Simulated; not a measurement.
# TiN (doublet): PBE, r2SCAN, PBE0, B3LYP, wB97M-V, B2PLYP, RPA-PBE over vertical spin and charge gaps, def2-SVP

How well do these functionals follow the top wave-function level for TiN (doublet) over vertical spin and charge gaps?

Computed with an electronic-structure code, Gaussian basis. Level: def2-SVP, all electrons in the functionals, frozen cores in the correlation of double hybrids and RPA.

Plan: PBE, r2SCAN, PBE0, B3LYP, wB97M-V, B2PLYP, RPA-PBE, at charge 0, doublet; charge 0, quartet; charge 1, singlet; charge 1, triplet.

22 further runs of the same task are left out: 10 for a known fault of the program, 3 that didn't finish, 9 set aside as unsound or not needed.

### 1 The system

The geometry is a PBE0/def2-TZVP stationary point (not a proven minimum).

2 atoms, charge 0, spin multiplicity 2.

Atoms are counted from 1 here; the program's logs count them from 0.

Bond lengths: Ti1–N2 1.543 Å.

No dispersion term is added; wB97M-V holds VV10 nonlocal correlation. B3LYP takes the VWN-RPA correlation.

The geometry shown and the zero of energy belong to the point charge 0, doublet. The yardstick, UCCSD(T), and other wave-function levels (R restricted, U unrestricted, valence and pair active spaces) come from earlier runs.

### 2 PBE, charge 0, doublet

File in.yaml:

```yaml
crystal:
  periodic: [false, false, false]
  atoms:
    - {symbol: Ti, position_ang: [0.000000, 0.000000, 0.000000]}
    - {symbol: N, position_ang: [0.000000, 0.000000, 1.542510]}
basis:
  gaussian: {orbitals: def2-SVP}
magnetization: {spin_polarized: true, initial_magnetization: 1}
hamiltonian: {xc: {name: PBE}}
output: {orbitals: {seedname: orbitals}}
```

Launch:

```console
$ dft run in.yaml --threads 1 --pin off --events-out ev --progress --plain --max-ram 2393MiB
```

The log of the run (excerpt; [...] marks lines left out):

```text
Functional definition: PBE
  name "PBE"
  cite "Perdew, Burke & Ernzerhof, Phys. Rev. Lett. 77, 3865 (1996) doi:10.1103/PhysRevLett.77.3865"
  parent pbe
[...]
552 factors; their error is unknown
[...]
mean field -24590.66783067 eV, -903.6903746239 hartree, gradient 5.9e-6 eV, S^2 0.753894; 6 other end points of the search recorded, 0 dependent functions left out
reference -24590.66787843 eV, -903.6903763789 hartree; 15, 14 occupied and 30, 31 virtual orbitals, 552 factors
Total energy: -24590.66787843 eV, -903.6903763789 hartree
```

Run time: 9 s. Hardware: 1 thread of Arm Neoverse V2, shared host.

From the report: ⟨S²⟩ of the determinant 0.754 (pure doublet: 0.75).

### 3 PBE, charge 0, quartet

Edit in.yaml of step 2 so:

```diff
@@ -7,3 +7,3 @@
   gaussian: {orbitals: def2-SVP}
-magnetization: {spin_polarized: true, initial_magnetization: 1}
+magnetization: {spin_polarized: true, initial_magnetization: 3}
 hamiltonian: {xc: {name: PBE}}
```

The command is unchanged.

The log of the run (excerpt; [...] marks lines left out):

```text
Functional definition: PBE
  name "PBE"
  cite "Perdew, Burke & Ernzerhof, Phys. Rev. Lett. 77, 3865 (1996) doi:10.1103/PhysRevLett.77.3865"
  parent pbe
[...]
552 factors; their error is unknown
[...]
mean field -24588.65427681 eV, -903.6163778842 hartree, gradient 3.0e-5 eV, S^2 3.753694; 9 other end points of the search recorded, 0 dependent functions left out
reference -24588.65432697 eV, -903.6163797275 hartree; 16, 13 occupied and 29, 32 virtual orbitals, 552 factors
Total energy: -24588.65432697 eV, -903.6163797275 hartree
```

Run time: 9 s. Hardware: 1 thread of Arm Neoverse V2, shared host.

From the report: ⟨S²⟩ of the determinant 3.754 (pure quartet: 3.75).

From charge 0, doublet: +2.014 eV.

### 4 PBE, charge 1, singlet

Edit in.yaml of step 3 so:

```diff
@@ -7,3 +7,4 @@
   gaussian: {orbitals: def2-SVP}
-magnetization: {spin_polarized: true, initial_magnetization: 3}
+total_charge: 1
+magnetization: {spin_polarized: true, initial_magnetization: 0}
 hamiltonian: {xc: {name: PBE}}
```

Launched as before.

The log of the run (excerpt; [...] marks lines left out):

```text
Functional definition: PBE
  name "PBE"
  cite "Perdew, Burke & Ernzerhof, Phys. Rev. Lett. 77, 3865 (1996) doi:10.1103/PhysRevLett.77.3865"
  parent pbe
[...]
552 factors; their error is unknown
[...]
mean field -24584.11534223 eV, -903.4495751150 hartree, gradient 7.2e-6 eV, S^2 0.000000; 5 other end points of the search recorded, 0 dependent functions left out
reference -24584.11541671 eV, -903.4495778522 hartree; 14, 14 occupied and 31, 31 virtual orbitals, 552 factors
Total energy: -24584.11541671 eV, -903.4495778522 hartree
```

Wall time 3.7 s (1 thread of Arm Neoverse V2, shared host).

From the report: ⟨S²⟩ of the determinant 0.000 (pure singlet: 0.00).

From charge 0, doublet: +6.552 eV.

### 5 PBE, charge 1, triplet

Edit in.yaml of step 4 so:

```diff
@@ -8,3 +8,3 @@
 total_charge: 1
-magnetization: {spin_polarized: true, initial_magnetization: 0}
+magnetization: {spin_polarized: true, initial_magnetization: 2}
 hamiltonian: {xc: {name: PBE}}
```

The command is unchanged.

The log of the run (excerpt; [...] marks lines left out):

```text
Functional definition: PBE
  name "PBE"
  cite "Perdew, Burke & Ernzerhof, Phys. Rev. Lett. 77, 3865 (1996) doi:10.1103/PhysRevLett.77.3865"
  parent pbe
[...]
552 factors; their error is unknown
[...]
mean field -24582.22890463 eV, -903.3802498118 hartree, gradient 7.1e-6 eV, S^2 2.002685; 18 other end points of the search recorded, 0 dependent functions left out
reference -24582.22894696 eV, -903.3802513675 hartree; 15, 13 occupied and 30, 32 virtual orbitals, 552 factors
Total energy: -24582.22894696 eV, -903.3802513675 hartree
```

It took 13 s on 1 thread of Arm Neoverse V2, shared host.

From the report: ⟨S²⟩ of the determinant 2.003 (pure triplet: 2.00).

From charge 0, doublet: +8.439 eV.

### 6 r2SCAN, charge 0, doublet

File in.yaml:

```yaml
crystal:
  periodic: [false, false, false]
  atoms:
    - {symbol: Ti, position_ang: [0.000000, 0.000000, 0.000000]}
    - {symbol: N, position_ang: [0.000000, 0.000000, 1.542510]}
basis:
  gaussian: {orbitals: def2-SVP}
magnetization: {spin_polarized: true, initial_magnetization: 1}
hamiltonian: {xc: {name: r2SCAN}}
```

The command is unchanged.

The log of the run (excerpt; [...] marks lines left out):

```text
Functional definition: r2SCAN
  name "r2SCAN"
  cite "Furness, Kaplan, Ning, Perdew & Sun, J. Phys. Chem. Lett. 11, 8208 (2020) doi:10.1021/acs.jpclett.0c02405"
  cite "Furness, Kaplan, Ning, Perdew & Sun, J. Phys. Chem. Lett. 11, 9248 (2020) doi:10.1021/acs.jpclett.0c03077"
  parent r2scan
[...]
552 factors; their error is unknown
[...]
mean field -24596.38946661 eV, -903.9006408665 hartree, gradient 2.0e-5 eV, S^2 0.760986; 6 other end points of the search recorded, 0 dependent functions left out
reference -24596.38950783 eV, -903.9006423812 hartree; 15, 14 occupied and 30, 31 virtual orbitals, 552 factors
Total energy: -24596.38950783 eV, -903.9006423812 hartree
```

Wall time 11 s (1 thread of Arm Neoverse V2, shared host).

From the report: ⟨S²⟩ of the determinant 0.761 (pure doublet: 0.75).

### 7 r2SCAN, charge 0, quartet

Edit in.yaml of step 6 so:

```diff
@@ -7,3 +7,3 @@
   gaussian: {orbitals: def2-SVP}
-magnetization: {spin_polarized: true, initial_magnetization: 1}
+magnetization: {spin_polarized: true, initial_magnetization: 3}
 hamiltonian: {xc: {name: r2SCAN}}
```

Same command.

The log of the run (excerpt; [...] marks lines left out):

```text
Functional definition: r2SCAN
  name "r2SCAN"
  cite "Furness, Kaplan, Ning, Perdew & Sun, J. Phys. Chem. Lett. 11, 8208 (2020) doi:10.1021/acs.jpclett.0c02405"
  cite "Furness, Kaplan, Ning, Perdew & Sun, J. Phys. Chem. Lett. 11, 9248 (2020) doi:10.1021/acs.jpclett.0c03077"
  parent r2scan
[...]
552 factors; their error is unknown
[...]
mean field -24594.82507085 eV, -903.8431503827 hartree, gradient 2.0e-5 eV, S^2 3.757029; 3 other end points of the search recorded, 0 dependent functions left out
reference -24594.82510381 eV, -903.8431515937 hartree; 16, 13 occupied and 29, 32 virtual orbitals, 552 factors
Total energy: -24594.82510381 eV, -903.8431515937 hartree
```

Wall time 7.5 s (1 thread of Arm Neoverse V2, shared host).

From the report: ⟨S²⟩ of the determinant 3.757 (pure quartet: 3.75).

From charge 0, doublet: +1.564 eV.

### 8 r2SCAN, charge 1, singlet

Edit in.yaml of step 7 so:

```diff
@@ -7,3 +7,4 @@
   gaussian: {orbitals: def2-SVP}
-magnetization: {spin_polarized: true, initial_magnetization: 3}
+total_charge: 1
+magnetization: {spin_polarized: true, initial_magnetization: 0}
 hamiltonian: {xc: {name: r2SCAN}}
```

Launched as before.

The log of the run (excerpt; [...] marks lines left out):

```text
Functional definition: r2SCAN
  name "r2SCAN"
  cite "Furness, Kaplan, Ning, Perdew & Sun, J. Phys. Chem. Lett. 11, 8208 (2020) doi:10.1021/acs.jpclett.0c02405"
  cite "Furness, Kaplan, Ning, Perdew & Sun, J. Phys. Chem. Lett. 11, 9248 (2020) doi:10.1021/acs.jpclett.0c03077"
  parent r2scan
[...]
552 factors; their error is unknown
[...]
mean field -24589.85771625 eV, -903.6606034681 hartree, gradient 7.3e-6 eV, S^2 0.000000; 1 other end points of the search recorded, 0 dependent functions left out
reference -24589.85775245 eV, -903.6606047984 hartree; 14, 14 occupied and 31, 31 virtual orbitals, 552 factors
Total energy: -24589.85775245 eV, -903.6606047984 hartree
```

Wall time 3.7 s (1 thread of Arm Neoverse V2, shared host).

From the report: ⟨S²⟩ of the determinant 0.000 (pure singlet: 0.00).

From charge 0, doublet: +6.532 eV.

### 9 r2SCAN, charge 1, triplet

Edit in.yaml of step 8 so:

```diff
@@ -8,3 +8,4 @@
 total_charge: 1
-magnetization: {spin_polarized: true, initial_magnetization: 0}
+magnetization: {spin_polarized: true, initial_magnetization: 2}
 hamiltonian: {xc: {name: r2SCAN}}
+output: {forces: true}
```

Launched as before.

The log of the run (excerpt; [...] marks lines left out):

```text
Functional definition: r2SCAN
  name "r2SCAN"
  cite "Furness, Kaplan, Ning, Perdew & Sun, J. Phys. Chem. Lett. 11, 8208 (2020) doi:10.1021/acs.jpclett.0c02405"
  cite "Furness, Kaplan, Ning, Perdew & Sun, J. Phys. Chem. Lett. 11, 9248 (2020) doi:10.1021/acs.jpclett.0c03077"
  parent r2scan
[...]
552 factors; their error is unknown
[...]
mean field -24588.38376084 eV, -903.6064366059 hartree, gradient 1.7e-5 eV, S^2 2.005925; 3 other end points of the search recorded, 0 dependent functions left out
[...]
reference -24588.38377429 eV, -903.6064371002 hartree; 15, 13 occupied and 30, 32 virtual orbitals, 552 factors
Total energy: -24588.38377429 eV, -903.6064371002 hartree
Atom 0 at     0.000000     0.000000     0.000000 Å, force    -0.000000     0.000000    -3.777627 eV/Å
Atom 1 at     0.000000     0.000000     1.542510 Å, force     0.000000    -0.000000     3.777627 eV/Å
Dipole moment:     0.000000     0.000000    -1.017354 e Å
```

It took 7 s on 1 thread of Arm Neoverse V2, shared host.

From the report: ⟨S²⟩ of the determinant 2.006 (pure triplet: 2.00).

From charge 0, doublet: +8.006 eV.

### 10 PBE0, charge 0, doublet

File in.yaml:

```yaml
crystal:
  periodic: [false, false, false]
  atoms:
    - {symbol: Ti, position_ang: [0.000000, 0.000000, 0.000000]}
    - {symbol: N, position_ang: [0.000000, 0.000000, 1.542510]}
basis:
  gaussian: {orbitals: def2-SVP}
magnetization: {spin_polarized: true, initial_magnetization: 1}
hamiltonian: {xc: {name: PBE0}}
output: {orbitals: {seedname: orbitals}}
```

The command is unchanged.

The log of the run (excerpt; [...] marks lines left out):

```text
Functional definition: PBE0
  name "PBE0"
  cite "Adamo & Barone, J. Chem. Phys. 110, 6158 (1999) doi:10.1063/1.478522"
  cite "Perdew, Burke & Ernzerhof, Phys. Rev. Lett. 77, 3865 (1996) doi:10.1103/PhysRevLett.77.3865"
  parent pbe
[...]
494 factors; integrals over basis functions are off by at most 9.6e-4 eV
[...]
mean field -24590.65052436 eV, -903.6897386286 hartree, gradient 3.7e-6 eV, S^2 0.754562; 1 other end points of the search recorded, 0 dependent functions left out
reference -24590.65056112 eV, -903.6897399794 hartree; 15, 14 occupied and 30, 31 virtual orbitals, 494 factors
Total energy: -24590.65056112 eV, -903.6897399794 hartree
```

Run time: 3.4 s. Hardware: 1 thread of Arm Neoverse V2, shared host.

From the report: ⟨S²⟩ of the determinant 0.755 (pure doublet: 0.75).

### 11 PBE0, charge 0, quartet

Edit in.yaml of step 10 so:

```diff
@@ -7,3 +7,3 @@
   gaussian: {orbitals: def2-SVP}
-magnetization: {spin_polarized: true, initial_magnetization: 1}
+magnetization: {spin_polarized: true, initial_magnetization: 3}
 hamiltonian: {xc: {name: PBE0}}
```

Same command.

The log of the run (excerpt; [...] marks lines left out):

```text
Functional definition: PBE0
  name "PBE0"
  cite "Adamo & Barone, J. Chem. Phys. 110, 6158 (1999) doi:10.1063/1.478522"
  cite "Perdew, Burke & Ernzerhof, Phys. Rev. Lett. 77, 3865 (1996) doi:10.1103/PhysRevLett.77.3865"
  parent pbe
[...]
494 factors; integrals over basis functions are off by at most 9.6e-4 eV
[...]
mean field -24589.04902886 eV, -903.6308847544 hartree, gradient 3.1e-5 eV, S^2 3.755830; 2 other end points of the search recorded, 0 dependent functions left out
reference -24589.04906728 eV, -903.6308861665 hartree; 16, 13 occupied and 29, 32 virtual orbitals, 494 factors
Total energy: -24589.04906728 eV, -903.6308861665 hartree
```

Run time: 2.7 s. Hardware: 1 thread of Arm Neoverse V2, shared host.

From the report: ⟨S²⟩ of the determinant 3.756 (pure quartet: 3.75).

From charge 0, doublet: +1.601 eV.

### 12 PBE0, charge 1, singlet

Edit in.yaml of step 11 so:

```diff
@@ -7,3 +7,4 @@
   gaussian: {orbitals: def2-SVP}
-magnetization: {spin_polarized: true, initial_magnetization: 3}
+total_charge: 1
+magnetization: {spin_polarized: true, initial_magnetization: 0}
 hamiltonian: {xc: {name: PBE0}}
```

Same command.

The log of the run (excerpt; [...] marks lines left out):

```text
Functional definition: PBE0
  name "PBE0"
  cite "Adamo & Barone, J. Chem. Phys. 110, 6158 (1999) doi:10.1063/1.478522"
  cite "Perdew, Burke & Ernzerhof, Phys. Rev. Lett. 77, 3865 (1996) doi:10.1103/PhysRevLett.77.3865"
  parent pbe
[...]
494 factors; integrals over basis functions are off by at most 9.6e-4 eV
[...]
mean field -24584.08314535 eV, -903.4483919015 hartree, gradient 4.7e-6 eV, S^2 0.000000; 1 other end points of the search recorded, 0 dependent functions left out
reference -24584.08319838 eV, -903.4483938504 hartree; 14, 14 occupied and 31, 31 virtual orbitals, 494 factors
Total energy: -24584.08319838 eV, -903.4483938504 hartree
```

Run time: 2 s. Hardware: 1 thread of Arm Neoverse V2, shared host.

From the report: ⟨S²⟩ of the determinant 0.000 (pure singlet: 0.00).

From charge 0, doublet: +6.567 eV.

### 13 PBE0, charge 1, triplet

Edit in.yaml of step 12 so:

```diff
@@ -8,4 +8,4 @@
 total_charge: 1
-magnetization: {spin_polarized: true, initial_magnetization: 0}
+magnetization: {spin_polarized: true, initial_magnetization: 2}
 hamiltonian: {xc: {name: PBE0}}
-output: {orbitals: {seedname: orbitals}}
+output: {forces: true, orbitals: {seedname: orbitals}}
```

Same command.

The log of the run (excerpt; [...] marks lines left out):

```text
Functional definition: PBE0
  name "PBE0"
  cite "Adamo & Barone, J. Chem. Phys. 110, 6158 (1999) doi:10.1063/1.478522"
  cite "Perdew, Burke & Ernzerhof, Phys. Rev. Lett. 77, 3865 (1996) doi:10.1103/PhysRevLett.77.3865"
  parent pbe
[...]
494 factors; integrals over basis functions are off by at most 9.6e-4 eV
[...]
mean field -24582.62250846 eV, -903.3947144859 hartree, gradient 2.7e-5 eV, S^2 2.005267; 3 other end points of the search recorded, 0 dependent functions left out
[...]
reference -24582.62253738 eV, -903.3947155486 hartree; 15, 13 occupied and 30, 32 virtual orbitals, 494 factors
Total energy: -24582.62253738 eV, -903.3947155486 hartree
Atom 0 at     0.000000     0.000000     0.000000 Å, force     0.000000    -0.000000    -3.244010 eV/Å
Atom 1 at     0.000000     0.000000     1.542510 Å, force    -0.000000     0.000000     3.244010 eV/Å
Dipole moment:     0.000000     0.000000    -1.032144 e Å
```

Wall time 2.6 s (1 thread of Arm Neoverse V2, shared host).

From the report: ⟨S²⟩ of the determinant 2.005 (pure triplet: 2.00).

From charge 0, doublet: +8.028 eV.

The fields below are evaluated on a grid from the run's orbitals.

Frontier orbitals at PBE0/def2-SVP (alpha spin), with the share of their density that lies nearest to each atom:

```tsv
orbital	energy (eV)	lies on
HOMO	-12.22	Ti1 98 %
LUMO	-8.32	Ti1 90 %; N2 10 %
```

ELF in a plane through or near 2 of the atoms.

Ten even steps from ' ' (0.00) to '@' (0.89):
```
                                                        
                                                        
                              ......                    
                          ..::--==--::::                
                          ..--==++++==--..              
                ..::::......==######**++--..            
              ..==++**==--::++%%@@@@%%##++::..          
              ::**%%@@@@##--**@@@@@@@@%%**--::          
            ..==%%%%%%%%%%==++%%####%%%%##--::          
          ..::**%%****--**++====::::++####==::          
          ..::**%%**##++**++====::--==####==::          
            ..++%%@@**##%%++++%%##**%%%%##--::          
              ::**%%@@%%##--**@@@@@@@@%%**--::          
              ..==++**==--::++%%@@@@%%##++::..          
                ..::::......==######**++--..            
                          ..--==++++==--..              
                          ..::--==--::::..              
                              ......                    
                                                        
                                                        
```
The map spans 6.7 Å across and 5.2 Å up, centred on the molecule. Atoms in the plane (x, y in Å): Ti1 (-0.8, 0.0), N2 (0.8, 0.0).

On the surface of density 0.002 e/bohr³ the electrostatic potential runs from 3.95 V near N2 to 12.87 V near Ti1.

The spin density lies nearest to Ti1 63 %; N2 37 %.

### 14 B3LYP, charge 0, doublet

File in.yaml:

```yaml
crystal:
  periodic: [false, false, false]
  atoms:
    - {symbol: Ti, position_ang: [0.000000, 0.000000, 0.000000]}
    - {symbol: N, position_ang: [0.000000, 0.000000, 1.542510]}
basis:
  gaussian: {orbitals: def2-SVP}
magnetization: {spin_polarized: true, initial_magnetization: 1}
hamiltonian: {xc: {name: B3LYP}}
```

Same command.

The log of the run (excerpt; [...] marks lines left out):

```text
Functional definition: B3LYP
  name "B3LYP"
  cite "Stephens, Devlin, Chabalowski & Frisch, J. Phys. Chem. 98, 11623 (1994) doi:10.1021/j100096a001"
  cite "Becke, Phys. Rev. A 38, 3098 (1988) doi:10.1103/PhysRevA.38.3098"
  cite "Lee, Yang & Parr, Phys. Rev. B 37, 785 (1988) doi:10.1103/PhysRevB.37.785"
  cite "Vosko, Wilk & Nusair, Can. J. Phys. 58, 1200 (1980) doi:10.1139/p80-159"
[...]
494 factors; integrals over basis functions are off by at most 9.6e-4 eV
[...]
mean field -24598.33685826 eV, -903.9722061895 hartree, gradient 1.3e-5 eV, S^2 0.751759; 1 other end points of the search recorded, 0 dependent functions left out
reference -24598.33704773 eV, -903.9722131525 hartree; 15, 14 occupied and 30, 31 virtual orbitals, 494 factors
Total energy: -24598.33704773 eV, -903.9722131525 hartree
```

It took 3.4 s on 1 thread of Arm Neoverse V2, shared host.

From the report: ⟨S²⟩ of the determinant 0.752 (pure doublet: 0.75).

### 15 B3LYP, charge 0, quartet

Edit in.yaml of step 14 so:

```diff
@@ -7,3 +7,3 @@
   gaussian: {orbitals: def2-SVP}
-magnetization: {spin_polarized: true, initial_magnetization: 1}
+magnetization: {spin_polarized: true, initial_magnetization: 3}
 hamiltonian: {xc: {name: B3LYP}}
```

The command is unchanged.

The log of the run (excerpt; [...] marks lines left out):

```text
Functional definition: B3LYP
  name "B3LYP"
  cite "Stephens, Devlin, Chabalowski & Frisch, J. Phys. Chem. 98, 11623 (1994) doi:10.1021/j100096a001"
  cite "Becke, Phys. Rev. A 38, 3098 (1988) doi:10.1103/PhysRevA.38.3098"
  cite "Lee, Yang & Parr, Phys. Rev. B 37, 785 (1988) doi:10.1103/PhysRevB.37.785"
  cite "Vosko, Wilk & Nusair, Can. J. Phys. 58, 1200 (1980) doi:10.1139/p80-159"
[...]
494 factors; integrals over basis functions are off by at most 9.6e-4 eV
[...]
mean field -24596.61915478 eV, -903.9090817507 hartree, gradient 7.4e-6 eV, S^2 3.753981; 1 other end points of the search recorded, 0 dependent functions left out
reference -24596.61934466 eV, -903.9090887289 hartree; 16, 13 occupied and 29, 32 virtual orbitals, 494 factors
Total energy: -24596.61934466 eV, -903.9090887289 hartree
```

Wall time 2.2 s (1 thread of Arm Neoverse V2, shared host).

From the report: ⟨S²⟩ of the determinant 3.754 (pure quartet: 3.75).

From charge 0, doublet: +1.718 eV.

### 16 B3LYP, charge 1, singlet

Edit in.yaml of step 15 so:

```diff
@@ -7,3 +7,4 @@
   gaussian: {orbitals: def2-SVP}
-magnetization: {spin_polarized: true, initial_magnetization: 3}
+total_charge: 1
+magnetization: {spin_polarized: true, initial_magnetization: 0}
 hamiltonian: {xc: {name: B3LYP}}
```

Same command.

The log of the run (excerpt; [...] marks lines left out):

```text
Functional definition: B3LYP
  name "B3LYP"
  cite "Stephens, Devlin, Chabalowski & Frisch, J. Phys. Chem. 98, 11623 (1994) doi:10.1021/j100096a001"
  cite "Becke, Phys. Rev. A 38, 3098 (1988) doi:10.1103/PhysRevA.38.3098"
  cite "Lee, Yang & Parr, Phys. Rev. B 37, 785 (1988) doi:10.1103/PhysRevB.37.785"
  cite "Vosko, Wilk & Nusair, Can. J. Phys. 58, 1200 (1980) doi:10.1139/p80-159"
[...]
494 factors; integrals over basis functions are off by at most 9.6e-4 eV
[...]
mean field -24591.65582703 eV, -903.7266828204 hartree, gradient 3.7e-5 eV, S^2 0.000000; 1 other end points of the search recorded, 0 dependent functions left out
reference -24591.65607081 eV, -903.7266917790 hartree; 14, 14 occupied and 31, 31 virtual orbitals, 494 factors
Total energy: -24591.65607081 eV, -903.7266917790 hartree
```

Run time: 2 s. Hardware: 1 thread of Arm Neoverse V2, shared host.

From the report: ⟨S²⟩ of the determinant 0.000 (pure singlet: 0.00).

From charge 0, doublet: +6.681 eV.

(Continued in part 2 of 2.)
